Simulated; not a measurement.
# C3H11NO3Zr: single points with varied inputs

How do the results and run time of C3H11NO3Zr respond when the settings are drawn wide?

Program: an electronic-structure code, Gaussian basis. Level of theory: the settings change from run to run. These are calculated values, not measurements.

## (1) The geometry

The geometry comes from an earlier relaxation with PBE0-D4 in a triple-zeta def2 set; it is a stationary point, not always the lowest conformer. Zr takes a core potential in def2 sets; no spin-orbit term is included.

SMILES `CC[N](C)[Zr]([OH])([OH])[OH]`, 19 atoms, charge 0, spin multiplicity 1.

Atoms are counted from 1 here; the program's logs count them from 0.

Bond lengths: C1–C2 1.522 Å, C1–H9 1.093 Å, C1–H10 1.093 Å, C1–H11 1.092 Å, C2–N3 1.448 Å, C2–H12 1.102 Å, C2–H13 1.096 Å, N3–C4 1.444 Å, N3–Zr5 2.034 Å, C4–H14 1.100 Å, C4–H15 1.098 Å, C4–H16 1.093 Å, Zr5–O6 1.942 Å, Zr5–O7 1.947 Å, Zr5–O8 1.941 Å, O6–H17 0.952 Å, O7–H18 0.953 Å, O8–H19 0.952 Å. Angles: C2–C1–H9 110.6°, C2–C1–H10 110.5°, C2–C1–H11 111.7°, H9–C1–H10 108.3°, H9–C1–H11 108.0°, H10–C1–H11 107.6°, C1–C2–N3 114.4°, C1–C2–H12 109.2°, C1–C2–H13 109.0°, N3–C2–H12 109.4°, N3–C2–H13 108.6°, H12–C2–H13 105.9°, C2–N3–C4 114.2°, C2–N3–Zr5 122.2°, C4–N3–Zr5 123.6°, N3–C4–H14 111.1°, N3–C4–H15 112.9°, N3–C4–H16 110.4° and more.

## (2) revPBE/def2-TZVPP

Options: unrestricted orbitals, atoms shaken by 0.08 Å, D4 dispersion, the search for lower states set to off.

in.yaml

```yaml
crystal:
  periodic: [false, false, false]
  atoms:
    - {symbol: C, position_ang: [2.204774, 0.128651, -1.071535]}
    - {symbol: C, position_ang: [1.480815, -0.021097, 0.225138]}
    - {symbol: N, position_ang: [0.053064, -0.385431, -0.071657]}
    - {symbol: C, position_ang: [-0.091906, -1.789022, -0.474587]}
    - {symbol: Zr, position_ang: [-1.257466, 0.822095, 0.822320]}
    - {symbol: O, position_ang: [-0.854956, 1.966538, 2.083780]}
    - {symbol: O, position_ang: [-1.925656, 1.699584, -0.644921]}
    - {symbol: O, position_ang: [-2.831129, -0.564541, 1.251838]}
    - {symbol: H, position_ang: [1.473835, 0.771983, -1.651018]}
    - {symbol: H, position_ang: [3.305241, 0.417761, -1.085329]}
    - {symbol: H, position_ang: [2.130256, -0.740124, -1.787036]}
    - {symbol: H, position_ang: [2.057677, -0.805047, 0.782987]}
    - {symbol: H, position_ang: [1.564196, 1.045515, 0.821399]}
    - {symbol: H, position_ang: [0.606391, -2.531285, 0.206294]}
    - {symbol: H, position_ang: [0.092674, -1.831530, -1.530471]}
    - {symbol: H, position_ang: [-1.073373, -2.115763, -0.351105]}
    - {symbol: H, position_ang: [-0.888346, 2.848814, 2.600958]}
    - {symbol: H, position_ang: [-2.091125, 1.963078, -1.651089]}
    - {symbol: H, position_ang: [-3.749886, -0.856079, 1.428181]}
basis:
  gaussian: {orbitals: def2-TZVPP}
magnetization: {spin_polarized: true, initial_magnetization: 0}
hamiltonian: {xc: {name: revPBE}, dispersion: d4}
scf: {lower_state_search: off}
output: {forces: true}
```

On the command line:

```bash
$ dft run in.yaml --threads 4 --pin off --events-out ev --progress --plain --max-ram 66560MiB --backend cuda --devices 0, --max-vram 37GiB
```

The program printed (excerpt; [...] marks lines left out):

```text
Functional definition: revPBE
  name "revPBE"
  cite "Zhang & Yang, Phys. Rev. Lett. 80, 890 (1998) doi:10.1103/PhysRevLett.80.890"
  cite "Perdew, Burke & Ernzerhof, Phys. Rev. Lett. 77, 3865 (1996) doi:10.1103/PhysRevLett.77.3865"
[...]
2109 factors; their error is unknown
[...]
mean field -12207.79685854 eV, -448.6282598095 hartree, gradient 5.2e-6 eV, S^2 0.000000; 0 other end points of the search recorded, 0 dependent functions left out
[...]
reference -12207.79697478 eV, -448.6282640813 hartree; 36, 36 occupied and 391, 391 virtual orbitals, 2109 factors
Total energy: -12209.14585056 eV, -448.6778343518 hartree
Atom 0 at     2.204774     0.128651    -1.071535 Å, force    -0.107404     0.518908    -2.881326 eV/Å
Atom 1 at     1.480815    -0.021097     0.225138 Å, force     0.189943     0.700625     0.883541 eV/Å
Atom 2 at     0.053064    -0.385431    -0.071657 Å, force     2.585508    -0.984317     1.448331 eV/Å
Atom 3 at    -0.091906    -1.789022    -0.474587 Å, force     2.595832    -0.034557     1.578883 eV/Å
Atom 4 at    -1.257466     0.822095     0.822320 Å, force    -4.626324    -7.643351    -2.863547 eV/Å
Atom 5 at    -0.854956     1.966538     2.083780 Å, force     2.014968     7.240469     6.756896 eV/Å
Atom 6 at    -1.925656     1.699584    -0.644921 Å, force    -1.744987     2.965688    -5.749395 eV/Å
Atom 7 at    -2.831129    -0.564541     1.251838 Å, force     0.882931     0.882508    -0.053734 eV/Å
Atom 8 at     1.473835     0.771983    -1.651018 Å, force     1.338941     0.492647     0.150697 eV/Å
Atom 9 at     3.305241     0.417761    -1.085329 Å, force    -1.270005     0.184929     0.201810 eV/Å
Atom 10 at     2.130256    -0.740124    -1.787036 Å, force     0.223500    -0.126999     1.136757 eV/Å
Atom 11 at     2.057677    -0.805047     0.782987 Å, force    -0.763719     0.315575     0.492676 eV/Å
Atom 12 at     1.564196     1.045515     0.821399 Å, force    -0.323642    -2.280468    -1.064836 eV/Å
Atom 13 at     0.606391    -2.531285     0.206294 Å, force    -1.257415     1.527977    -1.719927 eV/Å
Atom 14 at     0.092674    -1.831530    -1.530471 Å, force     0.707282    -0.707804    -0.891292 eV/Å
Atom 15 at    -1.073373    -2.115763    -0.351105 Å, force    -2.062736    -0.501279     0.520174 eV/Å
Atom 16 at    -0.888346     2.848814     2.600958 Å, force     0.188429    -2.135648    -1.165696 eV/Å
Atom 17 at    -2.091125     1.963078    -1.651089 Å, force     0.570160    -0.917397     3.350063 eV/Å
Atom 18 at    -3.749886    -0.856079     1.428181 Å, force     0.858736     0.502492    -0.130075 eV/Å
Dipole moment:     0.154375     0.470075     0.004953 e Å
Checks for a lower state left out: stability, starts, cluster_reference, orbital_swaps, neighbouring_geometries, increment
```

Run time: 7 s. Hardware: 1 × H100 (card shared with other runs) with 4 threads of AMD EPYC 7R13, shared host; peak host memory 0.99 GiB.

Largest force 10.106 eV/Å, dipole 2.38 D, ⟨S²⟩ 0.000.

## (3) CCSD(T)/def2-mTZVP

Set apart from the defaults: correlated electrons set to outside_noble_gas.

in.yaml

```yaml
crystal:
  periodic: [false, false, false]
  atoms:
    - {symbol: C, position_ang: [2.105538, 0.234336, -1.186736]}
    - {symbol: C, position_ang: [1.476541, -0.005484, 0.178817]}
    - {symbol: N, position_ang: [0.108894, -0.480404, 0.132899]}
    - {symbol: C, position_ang: [-0.031677, -1.832327, -0.353717]}
    - {symbol: Zr, position_ang: [-1.459636, 0.676330, 0.713866]}
    - {symbol: O, position_ang: [-0.795009, 1.863122, 2.100205]}
    - {symbol: O, position_ang: [-2.088707, 1.755857, -0.779567]}
    - {symbol: O, position_ang: [-2.872410, -0.539276, 1.256006]}
    - {symbol: H, position_ang: [1.526039, 0.967858, -1.753139]}
    - {symbol: H, position_ang: [3.125284, 0.612800, -1.078327]}
    - {symbol: H, position_ang: [2.155564, -0.684118, -1.775582]}
    - {symbol: H, position_ang: [2.094978, -0.723091, 0.741773]}
    - {symbol: H, position_ang: [1.502342, 0.928520, 0.752177]}
    - {symbol: H, position_ang: [0.595971, -2.528744, 0.222351]}
    - {symbol: H, position_ang: [0.245307, -1.937756, -1.411242]}
    - {symbol: H, position_ang: [-1.067529, -2.167572, -0.253106]}
    - {symbol: H, position_ang: [-0.835415, 2.622468, 2.673608]}
    - {symbol: H, position_ang: [-2.027420, 2.009708, -1.695819]}
    - {symbol: H, position_ang: [-3.758644, -0.772239, 1.515532]}
basis:
  gaussian: {orbitals: def2-mTZVP}
hamiltonian: {xc: {name: HF}}
correlation: {method: ccsd_t, electrons: outside_noble_gas}
```

Same command.

The program printed (excerpt; [...] marks lines left out):

```text
Functional definition: HF
  name "HF"
  cite "Fock, Z. Phys. 61, 126 (1930) doi:10.1007/BF01340294"
  parent pbe
[...]
2103 factors; integrals over basis functions are off by at most 1.0e-3 eV
[...]
mean field -12133.55839615 eV, -445.9000466372 hartree, gradient 1.5e-6 eV, S^2 0.000000; 0 other end points of the search recorded, 0 dependent functions left out
11 core orbitals not correlated: weight in the atoms' cores, before any rotation towards them, 0.937 or more for the frozen orbitals, at most 0.054 for the correlated occupied ones
reference -12133.55839615 eV, -445.9000466372 hartree; 25, 25 occupied and 178, 178 virtual orbitals, 2103 factors
second order -35.46772467 eV of doubles, -0.00000000 eV of singles
cycle   1  -35.18781000 eV  change    2.8e-1 eV  update   1.8e-1
[...]
cycle  10  -36.50674258 eV  change    3.0e-6 eV  update   1.9e-5
perturbative correction -1.33715922 eV, -0.0491396950 hartree
Total energy: -12171.40229795 eV, -447.2907843768 hartree
```

Run time: 8.5 s. Hardware: 1 × H100 (card shared with other runs) with 4 threads of AMD EPYC 7R13, shared host.

T1 0.016.

## (4) BCCD(T)/def2-SVP

Options: atoms shaken by 0.15 Å, density fitting with def2-universal-jkfit, correlated electrons set to outside_noble_gas, the search for lower states set to off.

in.yaml

```yaml
crystal:
  periodic: [false, false, false]
  atoms:
    - {symbol: C, position_ang: [2.224176, 0.427345, -0.935402]}
    - {symbol: C, position_ang: [1.511778, -0.122674, 0.147824]}
    - {symbol: N, position_ang: [0.486781, -0.407921, 0.434494]}
    - {symbol: C, position_ang: [-0.191848, -1.920742, -0.647354]}
    - {symbol: Zr, position_ang: [-1.574218, 0.837637, 0.890066]}
    - {symbol: O, position_ang: [-0.653251, 1.886999, 2.226252]}
    - {symbol: O, position_ang: [-2.190936, 1.915765, -0.940026]}
    - {symbol: O, position_ang: [-2.801836, -0.382777, 1.320952]}
    - {symbol: H, position_ang: [1.459057, 1.202347, -1.806390]}
    - {symbol: H, position_ang: [3.024419, 0.391925, -1.151004]}
    - {symbol: H, position_ang: [2.143992, -0.615733, -1.957066]}
    - {symbol: H, position_ang: [2.270488, -0.632156, 0.811480]}
    - {symbol: H, position_ang: [1.558762, 0.771339, 0.785198]}
    - {symbol: H, position_ang: [0.497451, -2.340957, 0.257948]}
    - {symbol: H, position_ang: [0.260536, -1.929513, -1.564090]}
    - {symbol: H, position_ang: [-1.011931, -2.186949, -0.201268]}
    - {symbol: H, position_ang: [-0.685083, 2.485704, 2.779737]}
    - {symbol: H, position_ang: [-2.152630, 1.945101, -1.465885]}
    - {symbol: H, position_ang: [-3.882173, -0.873397, 1.466466]}
basis:
  gaussian: {orbitals: def2-SVP, fitting: {mean_field: def2-universal-jkfit}}
hamiltonian: {xc: {name: HF}}
correlation: {method: bccd_t, electrons: outside_noble_gas}
scf: {lower_state_search: off}
```

Launched as before.

The program printed (excerpt; [...] marks lines left out):

```text
Functional definition: HF
  name "HF"
  cite "Fock, Z. Phys. 61, 126 (1930) doi:10.1007/BF01340294"
  parent pbe
[...]
986 factors; integrals over basis functions are off by at most 3.7e-1 eV
[...]
mean field -12087.07502750 eV, -444.1918143469 hartree, gradient 2.4e-6 eV, S^2 0.000000; 0 other end points of the search recorded, 0 dependent functions left out
11 core orbitals not correlated: weight in the atoms' cores, before any rotation towards them, 0.910 or more for the frozen orbitals, at most 0.068 for the correlated occupied ones
reference -12087.07502750 eV, -444.1918143469 hartree; 25, 25 occupied and 148, 148 virtual orbitals, 986 factors
second order -35.50303394 eV of doubles, -0.00000000 eV of singles
cycle   1  -35.39194004 eV  change    1.1e-1 eV  update   2.0e-1
[...]
cycle  12  -36.77014568 eV  change    1.3e-5 eV  update   4.5e-5
perturbative correction -1.46192643 eV, -0.0537248053 hartree
Total energy: -12125.30709961 eV, -445.5968170822 hartree
Checks for a lower state left out: stability, starts, cluster_reference, orbital_swaps, neighbouring_geometries, increment
```

Run time: 4.8 s. Hardware: 1 × H100 (card shared with other runs) with 4 threads of AMD EPYC 7R13, shared host.

(Part 1 of 2 ends here.)
